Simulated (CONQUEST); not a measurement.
# HfBe2 under changes of volume

One of the cells (13.072 Å³/atom); the others are scaled copies at fixed shape and fractional positions:

```xyz
6
Lattice="3.1700 0.0000 0.0000 0.0000 3.7795 0.0000 0.0000 0.0000 6.5463" Properties=species:S:1:pos:R:3 pbc="T T T"
Hf    0.0000    0.0000    0.0000
Hf    0.0000    1.8898    3.2731
Be    1.5850    0.0000    4.3642
Be    1.5850    1.8898    1.0910
Be    1.5850    0.0000    2.1821
Be    1.5850    1.8898    5.4552
```

The cell comes from a database or a generator and needn't be the stable form of this composition.

| Item | Value |
| --- | --- |
| Program | CONQUEST 1.3 |
| Functional | PBE |
| Potentials or basis | PseudoDojo NC PBE, DZP, grid of 32 × 36 × 64 points |
| k mesh | 8 × 7 × 4 |
| Occupations | fermi-dirac, width 0.05 eV |
| Spin | no spin polarisation |

```tsv
volume (Å³/atom)	energy over the lowest point (meV/atom)	pressure (GPa)	largest force (eV/Å)
12.287	?	?	?
12.549	15.01	7.4	0.043
12.810	5.35	4.6	0.015
13.072	0.36	1.5	0.020
13.333	0.00	-1.0	0.051
13.595	3.70	-3.3	0.081
13.856	10.60	-5.1	0.108
```

Q: What does the run at 12.287 Å³/atom give?

A: Energy over the lowest point 29.73 meV/atom; pressure 10.7 GPa; largest force 0.069 eV/Å.

Worked out: A Birch-Murnaghan fit of order 3 (a polynomial in V^(-2/3)) to the other rows has its minimum at 13.23 Å³/atom with B0 = V·E''(V) = 128 GPa and B' = 5.0 at fixed shape and positions, which overstates the stiffness. It gives 30.49 meV/atom at 12.287 Å³/atom, against the run's 29.73, and -dE/dV = 11.3 GPa, against 10.7.

Energies are extrapolated to zero smearing.

Caveats: the basis of atomic orbitals isn't converged, which shifts pressures, moduli and gaps.

Timing: 7 timed runs behind this (PBE equation of state) needed 52 to 62 s of wall time each (median 54 s), on one thread of AMD EPYC 9R45 (Zen 5). Launch command: `Conquest`. The hosts were shared, so the times are rough.
